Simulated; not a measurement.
# C₂H₅BOSi: single points with varied inputs

Aim: run C₂H₅BOSi under a spread of inputs, and see what each costs and gives.

Program: an electronic-structure code, Gaussian basis. Level of theory: the settings change from run to run. These are calculated values, not measurements.

**1. The molecule**

The structure was relaxed beforehand with PBE0-D4 in a triple-zeta def2 set.

SMILES `OB1C=C1[SiH3]`, 10 atoms, charge 0, spin multiplicity 1.

Atoms are counted from 1 here; the program's logs count them from 0.

Bond lengths: O1–B2 1.350 Å, O1–H6 0.960 Å, B2–C3 1.461 Å, B2–C4 1.489 Å, C3–C4 1.361 Å, C3–H7 1.083 Å, C4–Si5 1.848 Å, Si5–H8 1.487 Å, Si5–H9 1.486 Å, Si5–H10 1.486 Å. Angles: B2–O1–H6 113.2°, O1–B2–C3 151.6°, O1–B2–C4 153.5°, C3–B2–C4 54.9°, B2–C3–C4 63.6°, B2–C3–H7 161.3°, C4–C3–H7 135.2°, B2–C4–C3 61.5°, B2–C4–Si5 159.3°, C3–C4–Si5 139.2°, C4–Si5–H8 111.6°, C4–Si5–H9 109.0°, C4–Si5–H10 109.1°, H8–Si5–H9 109.2°, H8–Si5–H10 109.2°, H9–Si5–H10 108.6°.

**2. revPBE0/def2-TZVP**

Set apart from the defaults: D4 dispersion.

Contents of in.yaml:

```yaml
crystal:
  periodic: [false, false, false]
  atoms:
    - {symbol: O, position_ang: [-1.944351, 0.327083, -1.945793]}
    - {symbol: B, position_ang: [-0.793034, -0.011098, -1.326641]}
    - {symbol: C, position_ang: [0.543970, -0.600088, -1.332915]}
    - {symbol: C, position_ang: [0.112010, -0.090995, -0.147175]}
    - {symbol: Si, position_ang: [0.710787, 0.114591, 1.589073]}
    - {symbol: H, position_ang: [-2.573666, 0.758688, -1.363553]}
    - {symbol: H, position_ang: [1.447694, -1.089121, -1.675219]}
    - {symbol: H, position_ang: [2.064285, -0.473219, 1.773759]}
    - {symbol: H, position_ang: [0.757770, 1.563547, 1.916228]}
    - {symbol: H, position_ang: [-0.242366, -0.550489, 2.515136]}
basis:
  gaussian: {orbitals: def2-TZVP}
hamiltonian: {xc: {name: revPBE0}, dispersion: d4}
output: {forces: true}
```

Launch:

```console
$ dft run in.yaml --threads 2 --pin off --events-out ev --progress --plain --max-ram 4352MiB
```

Standard output, cut to the lines that bear on the results:

```text
Functional definition: revPBE0
  name "revPBE0"
  cite "Zhang & Yang, Phys. Rev. Lett. 80, 890 (1998) doi:10.1103/PhysRevLett.80.890"
  cite "Adamo & Barone, J. Chem. Phys. 110, 6158 (1999) doi:10.1063/1.478522"
  cite "Perdew, Burke & Ernzerhof, Phys. Rev. Lett. 77, 3865 (1996) doi:10.1103/PhysRevLett.77.3865"
[...]
1168 factors; their error is unknown
[...]
mean field -12754.44929025 eV, -468.7173661403 hartree, gradient 1.3e-5 eV, S^2 0.000000; 0 other end points of the search recorded, 0 dependent functions left out
[...]
reference -12754.44933403 eV, -468.7173677492 hartree; 22, 22 occupied and 169, 169 virtual orbitals, 1168 factors
Total energy: -12754.91224065 eV, -468.7343792538 hartree
Atom 0 at    -1.944351     0.327083    -1.945793 Å, force    -0.138995     0.039403    -0.077963 eV/Å
Atom 1 at    -0.793034    -0.011098    -1.326641 Å, force     0.003047     0.005682     0.026281 eV/Å
Atom 2 at     0.543970    -0.600088    -1.332915 Å, force     0.115611    -0.076643    -0.106986 eV/Å
Atom 3 at     0.112010    -0.090995    -0.147175 Å, force    -0.014820     0.032553     0.106575 eV/Å
Atom 4 at     0.710787     0.114591     1.589073 Å, force     0.008869     0.004707     0.027338 eV/Å
Atom 5 at    -2.573666     0.758688    -1.363553 Å, force     0.007194    -0.001547     0.001710 eV/Å
Atom 6 at     1.447694    -1.089121    -1.675219 Å, force     0.012115    -0.007709    -0.001437 eV/Å
Atom 7 at     2.064285    -0.473219     1.773759 Å, force     0.016946    -0.006986     0.001469 eV/Å
Atom 8 at     0.757770     1.563547     1.916228 Å, force     0.002717     0.022936     0.006954 eV/Å
Atom 9 at    -0.242366    -0.550489     2.515136 Å, force    -0.012684    -0.012396     0.016058 eV/Å
Dipole moment:    -0.034712     0.068719     0.200613 e Å
```

Run time: 4.9 s. Hardware: 2 threads of Arm Neoverse V2, shared host; peak memory 0.43 GiB.

Largest force 0.175 eV/Å, dipole 1.03 D.

**3. wB97X/def2-SVPD**

This run has high accuracy, the search for lower states set to light.

Edit in.yaml of step 2 so:

```diff
@@ -14,4 +14,6 @@
 basis:
-  gaussian: {orbitals: def2-TZVP}
-hamiltonian: {xc: {name: revPBE0}, dispersion: d4}
+  gaussian: {orbitals: def2-SVPD}
+hamiltonian: {xc: {name: wB97X}}
+accuracy: high
+scf: {lower_state_search: light}
 output: {forces: true}
```

The command is unchanged.

Standard output, cut to the lines that bear on the results:

```text
Functional definition: wB97X
  name "wB97X"
  cite "Chai & Head-Gordon, J. Chem. Phys. 128, 084106 (2008) doi:10.1063/1.2834918"
  cite "Becke, J. Chem. Phys. 107, 8554 (1997) doi:10.1063/1.475007"
[...]
  # The coefficients of nought are those of the uniform gas.
[...]
      + exact_x_lr(omega)
[...]
      + integral(e_c_pw_opposite_spin*poly(b97_u_opposite, 1, cos1, cos2, cos3, cos4))
2936 factors; integrals over basis functions are off by at most 3.6e-9 eV
585 factors; integrals over basis functions are off by at most 2.3e-9 eV
[...]
mean field -12748.89754739 eV, -468.5133433535 hartree, gradient 7.7e-8 eV, S^2 0.000000; 0 other end points of the search recorded, 0 dependent functions left out
[...]
reference -12748.89754257 eV, -468.5133431765 hartree; 22, 22 occupied and 125, 125 virtual orbitals, 2936 factors
Total energy: -12748.89754257 eV, -468.5133431765 hartree
Atom 0 at    -1.944351     0.327083    -1.945793 Å, force    -0.225277     0.095637    -0.009314 eV/Å
Atom 1 at    -0.793034    -0.011098    -1.326641 Å, force    -0.109827     0.029924    -0.067811 eV/Å
Atom 2 at     0.543970    -0.600088    -1.332915 Å, force     0.138463    -0.083342    -0.093552 eV/Å
Atom 3 at     0.112010    -0.090995    -0.147175 Å, force    -0.085255     0.048660     0.053362 eV/Å
Atom 4 at     0.710787     0.114591     1.589073 Å, force     0.056722     0.028313     0.188877 eV/Å
Atom 5 at    -2.573666     0.758688    -1.363553 Å, force    -0.036176     0.001878    -0.056676 eV/Å
Atom 6 at     1.447694    -1.089121    -1.675219 Å, force     0.233230    -0.126669    -0.083124 eV/Å
Atom 7 at     2.064285    -0.473219     1.773759 Å, force     0.075120    -0.037181    -0.008056 eV/Å
Atom 8 at     0.757770     1.563547     1.916228 Å, force     0.007196     0.087541     0.019872 eV/Å
Atom 9 at    -0.242366    -0.550489     2.515136 Å, force    -0.054196    -0.044760     0.056422 eV/Å
Dipole moment:    -0.005352     0.061972     0.223690 e Å
```

Run time: 36 s. Hardware: 2 threads of Arm Neoverse V2, shared host; peak memory 1 GiB.

Largest force 0.278 eV/Å, dipole 1.12 D.

**4. B3LYP5/aug-pcseg-2**

Options: multiplicity 3.

Edit in.yaml of step 3 so:

```diff
@@ -14,6 +14,4 @@
 basis:
-  gaussian: {orbitals: def2-SVPD}
-hamiltonian: {xc: {name: wB97X}}
-accuracy: high
-scf: {lower_state_search: light}
-output: {forces: true}
+  gaussian: {orbitals: aug-pcseg-2}
+magnetization: {spin_polarized: true, initial_magnetization: 2}
+hamiltonian: {xc: {name: B3LYP5}}
```

The command is unchanged.

Standard output, cut to the lines that bear on the results:

```text
Functional definition: B3LYP5
  name "B3LYP5"
  cite "Stephens, Devlin, Chabalowski & Frisch, J. Phys. Chem. 98, 11623 (1994) doi:10.1021/j100096a001"
  cite "Becke, Phys. Rev. A 38, 3098 (1988) doi:10.1103/PhysRevA.38.3098"
  cite "Lee, Yang & Parr, Phys. Rev. B 37, 785 (1988) doi:10.1103/PhysRevB.37.785"
  cite "Vosko, Wilk & Nusair, Can. J. Phys. 58, 1200 (1980) doi:10.1139/p80-159"
[...]
1444 factors; their error is unknown
[...]
mean field -12750.57221259 eV, -468.5748861644 hartree, gradient 1.6e-5 eV, S^2 2.008238; 2 other end points of the search recorded, 0 dependent functions left out
reference -12750.57259014 eV, -468.5749000392 hartree; 23, 21 occupied and 326, 328 virtual orbitals, 1444 factors
Total energy: -12750.57259014 eV, -468.5749000392 hartree
```

Run time: 56 s. Hardware: 2 threads of Arm Neoverse V2, shared host; peak memory 1.1 GiB.

⟨S²⟩ 2.008.

**5. SVWN5/def2-mTZVP**

Options: atoms shaken by 0.03 Å.

Contents of in.yaml:

```yaml
crystal:
  periodic: [false, false, false]
  atoms:
    - {symbol: O, position_ang: [-1.942168, 0.339156, -1.955727]}
    - {symbol: B, position_ang: [-0.810296, -0.014591, -1.321434]}
    - {symbol: C, position_ang: [0.540951, -0.645005, -1.342045]}
    - {symbol: C, position_ang: [0.105780, -0.092917, -0.166367]}
    - {symbol: Si, position_ang: [0.646294, 0.139099, 1.629910]}
    - {symbol: H, position_ang: [-2.573650, 0.761355, -1.347709]}
    - {symbol: H, position_ang: [1.464785, -1.114340, -1.661206]}
    - {symbol: H, position_ang: [2.079882, -0.512086, 1.725073]}
    - {symbol: H, position_ang: [0.817749, 1.599614, 1.879419]}
    - {symbol: H, position_ang: [-0.252650, -0.503598, 2.560890]}
basis:
  gaussian: {orbitals: def2-mTZVP}
hamiltonian: {xc: {name: SVWN5}}
output: {forces: true}
```

The command is unchanged.

Standard output, cut to the lines that bear on the results:

```text
Functional definition: SVWN5
  name "SVWN5"
  cite "Dirac, Proc. Camb. Phil. Soc. 26, 376 (1930) doi:10.1017/S0305004100016108"
  cite "Slater, Phys. Rev. 81, 385 (1951) doi:10.1103/PhysRev.81.385"
  cite "Vosko, Wilk & Nusair, Can. J. Phys. 58, 1200 (1980) doi:10.1139/p80-159"
[...]
1128 factors; their error is unknown
[...]
mean field -12683.75042842 eV, -466.1192308896 hartree, gradient 6.0e-5 eV, S^2 0.000000; 0 other end points of the search recorded, 0 dependent functions left out
[...]
reference -12683.75047226 eV, -466.1192325006 hartree; 22, 22 occupied and 96, 96 virtual orbitals, 1128 factors
Total energy: -12683.75047226 eV, -466.1192325006 hartree
Atom 0 at    -1.942168     0.339156    -1.955727 Å, force    -0.026986    -0.061689     0.009234 eV/Å
Atom 1 at    -0.810296    -0.014591    -1.321434 Å, force     0.786596    -0.425028    -0.409510 eV/Å
Atom 2 at     0.540951    -0.645005    -1.342045 Å, force    -1.030235     0.900453     0.612136 eV/Å
Atom 3 at     0.105780    -0.092917    -0.166367 Å, force     0.111080    -0.194020     0.707554 eV/Å
Atom 4 at     0.646294     0.139099     1.629910 Å, force     1.920491    -0.270986    -1.642502 eV/Å
Atom 5 at    -2.573650     0.761355    -1.347709 Å, force    -0.219914     0.137716     0.003454 eV/Å
Atom 6 at     1.464785    -1.114340    -1.661206 Å, force     0.256829    -0.250735    -0.124752 eV/Å
Atom 7 at     2.079882    -0.512086     1.725073 Å, force    -0.995695     0.418593     0.133256 eV/Å
Atom 8 at     0.817749     1.599614     1.879419 Å, force    -0.151841     0.067961     0.135296 eV/Å
Atom 9 at    -0.252650    -0.503598     2.560890 Å, force    -0.650324    -0.322267     0.575833 eV/Å
Dipole moment:    -0.103947     0.086420     0.275099 e Å
```

Run time: 1.3 s. Hardware: 2 threads of Arm Neoverse V2, shared host.

Largest force 2.542 eV/Å, dipole 1.47 D.

**6. B2GP-PLYP/STO-3G**

This run has unrestricted orbitals.

Contents of in.yaml:

```yaml
crystal:
  periodic: [false, false, false]
  atoms:
    - {symbol: O, position_ang: [-1.944351, 0.327083, -1.945793]}
    - {symbol: B, position_ang: [-0.793034, -0.011098, -1.326641]}
    - {symbol: C, position_ang: [0.543970, -0.600088, -1.332915]}
    - {symbol: C, position_ang: [0.112010, -0.090995, -0.147175]}
    - {symbol: Si, position_ang: [0.710787, 0.114591, 1.589073]}
    - {symbol: H, position_ang: [-2.573666, 0.758688, -1.363553]}
    - {symbol: H, position_ang: [1.447694, -1.089121, -1.675219]}
    - {symbol: H, position_ang: [2.064285, -0.473219, 1.773759]}
    - {symbol: H, position_ang: [0.757770, 1.563547, 1.916228]}
    - {symbol: H, position_ang: [-0.242366, -0.550489, 2.515136]}
basis:
  gaussian: {orbitals: STO-3G}
magnetization: {spin_polarized: true, initial_magnetization: 0}
hamiltonian: {xc: {name: B2GP-PLYP}}
```

The command is unchanged.

Standard output, cut to the lines that bear on the results:

```text
Functional definition: B2GP-PLYP
  name "B2GP-PLYP"
  cite "Karton, Tarnopolsky, Lamère, Schatz & Martin, J. Phys. Chem. A 112, 12868 (2008) doi:10.1021/jp801805p"
  cite "Becke, Phys. Rev. A 38, 3098 (1988) doi:10.1103/PhysRevA.38.3098"
  cite "Lee, Yang & Parr, Phys. Rev. B 37, 785 (1988) doi:10.1103/PhysRevB.37.785"
[...]
437 factors; integrals over basis functions are off by at most 6.1e-5 eV
[...]
mean field -12584.67340038 eV, -462.4782172658 hartree, gradient 2.3e-6 eV, S^2 0.000000; 0 other end points of the search recorded, 0 dependent functions left out
9 core orbitals not correlated: weight in the atoms' cores, before any rotation towards them, 1.000 or more for the frozen orbitals, at most 0.000 for the correlated occupied ones
reference -12584.67349510 eV, -462.4782207467 hartree; 13, 13 occupied and 12, 12 virtual orbitals, 437 factors
second order -7.91234308 eV of doubles, -0.00000000 eV of singles
Total energy: -12587.52193860 eV, -462.5828991149 hartree
```

Wall time 1.1 s (2 threads of Arm Neoverse V2, shared host).

⟨S²⟩ 0.000.

(Part 1 of 2 ends here.)
